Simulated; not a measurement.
# AlAsH₃+ (triplet): correlated methods under varied settings

What do other methods and options give for AlAsH₃+ (triplet) at this geometry, and how long do they take?

Computed with an electronic-structure code, Gaussian basis. Level: the settings change from run to run.

24 further runs of the same task are left out: 3 for a known fault of the program, 9 that didn't finish, 12 set aside as unsound or not needed.

## Step 1: The geometry

The geometry is a PBE0/def2-TZVP stationary point (not a proven minimum) of the parent state, kept for this charge and spin. No spin-orbit coupling is included. The filled d shell of As may be among the frozen orbitals whatever the setting's name suggests; the logs give the count.

5 atoms, charge 1, spin multiplicity 3.

Atoms are counted from 1 here; the program's logs count them from 0.

Bond lengths: Al1–As2 2.440 Å, Al1–H3 1.587 Å, Al1–H4 1.587 Å, As2–H5 1.528 Å. Angles: As2–Al1–H3 121.9°, As2–Al1–H4 117.9°, H3–Al1–H4 120.2°, Al1–As2–H5 91.0°.

## Step 2: BCCD on ROHF/6-31G

in.yaml reads:

```yaml
crystal:
  periodic: [false, false, false]
  atoms:
    - {symbol: Al, position_ang: [0.000000, 0.020463, 1.750773]}
    - {symbol: As, position_ang: [0.000000, -0.027757, -0.688843]}
    - {symbol: H, position_ang: [0.000000, 1.383794, 2.563130]}
    - {symbol: H, position_ang: [0.000000, -1.367803, 2.519896]}
    - {symbol: H, position_ang: [0.000000, 1.499472, -0.746751]}
basis:
  gaussian: {orbitals: 6-31G}
total_charge: 1
magnetization: {spin_polarized: false, initial_magnetization: 2}
correlation: {method: bccd, electrons: valence}
accuracy: high
```

The run is started by

```console
> dft run in.yaml --threads 1 --pin off --events-out ev --progress --plain --max-ram 2393MiB
```

The program printed (excerpt; [...] marks lines left out):

```text
Functional definition: HF
  name "HF"
  cite "Fock, Z. Phys. 61, 126 (1930) doi:10.1007/BF01340294"
  parent pbe
[...]
906 factors; integrals over basis functions are off by at most 4.5e-9 eV
[...]
mean field -67406.59329852 eV, -2477.1466138905 hartree, gradient 3.8e-8 eV, S^2 2.000000; 4 other end points of the search recorded, 0 dependent functions left out
determinant -67406.59329852 eV, -2477.1466138905 hartree, with singles and doubles -67412.97017604 eV, -2477.3809598170 hartree
determinant -67402.58589475 eV, -2476.9993445186 hartree, with singles and doubles -67409.59938620 eV, -2477.2570855752 hartree
14 core orbitals not correlated: weight in the atoms' cores, before any rotation towards them, 1.000 or more for the frozen orbitals, at most 0.000 for the correlated occupied ones
reference -67406.59329852 eV, -2477.1466138905 hartree; 11, 9 occupied and 23, 25 virtual orbitals, 906 factors
second order -5.88506797 eV of doubles, -0.03976907 eV of singles
cycle   1  -6.37471288 eV  change    2.2e-3 eV  update   5.4e-3
[...]
cycle  23  -6.37110363 eV  change  -2.7e-10 eV  update   1.9e-9
Total energy: -67412.96440215 eV, -2477.3807476305 hartree
```

It took 19 s on 1 thread of Intel Xeon at 2.50GHz, shared host.

From the report: correlation -6.3711 eV; largest double amplitude 0.06.

## Step 3: CCSDT(Q)/B on ROHF/STO-3G

in.yaml: that of step 2 with these lines changed.

```diff
@@ -9,6 +9,7 @@
 basis:
-  gaussian: {orbitals: 6-31G}
+  gaussian: {orbitals: STO-3G}
 total_charge: 1
 magnetization: {spin_polarized: false, initial_magnetization: 2}
-correlation: {method: bccd, electrons: valence}
+correlation: {method: ccsdt_q_b, electrons: outside_noble_gas}
 accuracy: high
+output: {forces: true}
```

The command is unchanged.

The program printed (excerpt; [...] marks lines left out):

```text
Functional definition: HF
  name "HF"
  cite "Fock, Z. Phys. 61, 126 (1930) doi:10.1007/BF01340294"
  parent pbe
[...]
439 factors; integrals over basis functions are off by at most 5.2e-8 eV
[...]
mean field -66663.22554314 eV, -2449.8283527533 hartree, gradient 3.0e-8 eV, S^2 2.000000; 0 other end points of the search recorded, 0 dependent functions left out
[...]
19 core orbitals not correlated: weight in the atoms' cores, before any rotation towards them, 0.996 or more for the frozen orbitals, at most 0.001 for the correlated occupied ones
reference -66663.22554314 eV, -2449.8283527533 hartree; 6, 4 occupied and 5, 7 virtual orbitals, 439 factors
second order -1.30199202 eV of doubles, -0.02305051 eV of singles
cycle   1  -1.76397923 eV  change   -4.4e-1 eV  update   6.5e-2
[...]
cycle  28  -2.07820946 eV  change  -1.4e-10 eV  update  4.2e-10
perturbative correction -0.00041822 eV, -0.0000153693 hartree
[...]
Total energy: -66665.30417083 eV, -2449.9047409118 hartree
Atom 0 at     0.000000     0.020463     1.750773 Å, force     0.000000    -1.189179     3.219909 eV/Å
Atom 1 at     0.000000    -0.027757    -0.688843 Å, force    -0.000000     1.340577     0.526971 eV/Å
Atom 2 at     0.000000     1.383794     2.563130 Å, force    -0.000000    -0.883793    -1.551342 eV/Å
Atom 3 at     0.000000    -1.367803     2.519896 Å, force     0.000000     1.252065    -1.276492 eV/Å
Atom 4 at     0.000000     1.499472    -0.746751 Å, force     0.000000    -0.519670    -0.919046 eV/Å
Dipole moment:     0.000000     0.139274     0.155086 e Å
```

It took 27 s on 1 thread of Intel Xeon at 2.50GHz, shared host.

From the report: correlation -2.0786 eV; T1 0.018; largest double amplitude 0.06.

## Step 4: NEVPT4(SD)(4,5)/STO-3G

in.yaml: that of step 3 with these lines changed.

```diff
@@ -12,4 +12,2 @@
 magnetization: {spin_polarized: false, initial_magnetization: 2}
-correlation: {method: ccsdt_q_b, electrons: outside_noble_gas}
-accuracy: high
-output: {forces: true}
+correlation: {method: fic_nevpt4_sd, electrons: outside_noble_gas, active_space: {window: {electrons: 4, orbitals: 5}}}
```

Launched as before.

The program printed (excerpt; [...] marks lines left out):

```text
Functional definition: HF
  name "HF"
  cite "Fock, Z. Phys. 61, 126 (1930) doi:10.1007/BF01340294"
  parent pbe
[...]
306 factors; integrals over basis functions are off by at most 5.9e-5 eV
[...]
mean field -66663.22545929 eV, -2449.8283496719 hartree, gradient 8.0e-6 eV, S^2 2.000000; 0 other end points of the search recorded, 0 dependent functions left out
reference -66663.22545929 eV, -2449.8283496719 hartree; 25, 23 occupied and 5, 7 virtual orbitals, 306 factors
state -66663.80721946 eV, -2449.8497289636 hartree
state -66663.80721946 eV, -2449.8497289636 hartree; corrected -66665.19412726 eV, -2449.9006968853 hartree
state -66663.79632607 eV, -2449.8493286391 hartree
state -66663.79632607 eV, -2449.8493286391 hartree; corrected -66665.20484913 eV, -2449.9010909067 hartree
state -66663.79632607 eV, -2449.8493286391 hartree; corrected -66665.20484913 eV, -2449.9010909067 hartree
the orbitals are reached from a further start. From the first start the search ends at -66663.80719035 eV, -2449.8497278939 hartree
WARN: the results are in doubt because another end's mean lies 0.011 eV lower, and its corrected mean 0.011 eV higher
Total energy: -66665.20484913 eV, -2449.9010909067 hartree
In doubt: another end's mean lies 0.011 eV lower, and its corrected mean 0.011 eV higher
```

Run time: 5.5 s. Hardware: 1 thread of Intel Xeon at 2.50GHz, shared host.

From the report: 48 determinants; active occupations 1.96, 1.00, 1.00, 0.04, 0.00. Mind the lines of doubt at the end of the log.

## Step 5: NEVPT2(2,10)/cc-pVDZ

in.yaml: that of step 4 with these lines changed.

```diff
@@ -9,5 +9,6 @@
 basis:
-  gaussian: {orbitals: STO-3G}
+  gaussian: {orbitals: cc-pVDZ}
 total_charge: 1
 magnetization: {spin_polarized: false, initial_magnetization: 2}
-correlation: {method: fic_nevpt4_sd, electrons: outside_noble_gas, active_space: {window: {electrons: 4, orbitals: 5}}}
+correlation: {method: sc_nevpt2, electrons: outside_noble_gas, active_space: {window: {electrons: 2, orbitals: 10}}}
+output: {forces: true}
```

Same command.

The program printed (excerpt; [...] marks lines left out):

```text
Functional definition: HF
  name "HF"
  cite "Fock, Z. Phys. 61, 126 (1930) doi:10.1007/BF01340294"
  parent pbe
[...]
639 factors; integrals over basis functions are off by at most 1.3e-3 eV
[...]
mean field -67416.46482310 eV, -2477.5093857278 hartree, gradient 1.6e-6 eV, S^2 2.000000; 4 other end points of the search recorded, 0 dependent functions left out
reference -67416.46482310 eV, -2477.5093857278 hartree; 25, 23 occupied and 35, 37 virtual orbitals, 639 factors
state -67416.63445095 eV, -2477.5156194363 hartree
state -67416.63445095 eV, -2477.5156194363 hartree; corrected -67420.09793505 eV, -2477.6429001293 hartree
WARN: 2 active orbitals are nearly empty or full. The corrections depend on them more than the energy does, and are more stable in an active space without them
[...]
Total energy: -67420.09793505 eV, -2477.6429001293 hartree
Atom 0 at     0.000000     0.020463     1.750773 Å, force    -0.000000    -0.757981     3.068475 eV/Å
Atom 1 at     0.000000    -0.027757    -0.688843 Å, force     0.000000     0.786895    -0.917061 eV/Å
Atom 2 at     0.000000     1.383794     2.563130 Å, force     0.000000     0.131445    -0.871726 eV/Å
Atom 3 at     0.000000    -1.367803     2.519896 Å, force     0.000000     0.065855    -0.641579 eV/Å
Atom 4 at     0.000000     1.499472    -0.746751 Å, force    -0.000000    -0.226213    -0.638109 eV/Å
Dipole moment:    -0.000000     0.136616     0.118636 e Å
```

It took 85 s on 1 thread of Intel Xeon at 2.50GHz, shared host.

From the report: 50 determinants; active occupations 0.99, 0.99, 0.00, 0.00, 0.00, 0.00, 0.00, 0.00, 0.00, 0.00. 

## Step 6: All runs side by side

Where basis and cores are those of an earlier UCCSDT(Q)/cc-pVDZ run (-67421.3845 eV), and the state is the same kind, the miss against it is given. † marks a result that the program doubts.

| level | correlated | functions | energy (eV) | from UCCSDT(Q) (meV) | time |
| --- | --- | --- | --- | --- | --- |
| BCCD on ROHF/6-31G | valence | 48 | -67412.9644 |  | 19 s |
| CCSDT(Q)/B on ROHF/STO-3G | outside noble gas | 30 | -66665.3042 |  | 27 s |
| NEVPT4(SD)(4,5)/STO-3G † | outside noble gas | 30 | -66665.2048 |  | 5.5 s |
| NEVPT2(2,10)/cc-pVDZ † | outside noble gas | 60 | -67420.0979 | 1286.5 | 85 s |

## Step 7: Outcome

```
quantity                            value
    runs                                4
quickest  NEVPT4(SD)(4,5)/STO-3G †, 5.5 s
 slowest     NEVPT2(2,10)/cc-pVDZ †, 85 s
```

**Reading.** Total energies in different bases, with other cores or another treatment of relativity can't be set against each other. NEVPT2(2,10)/cc-pVDZ † took 15 times as long as NEVPT4(SD)(4,5)/STO-3G †; the jobs differ in more than the method.
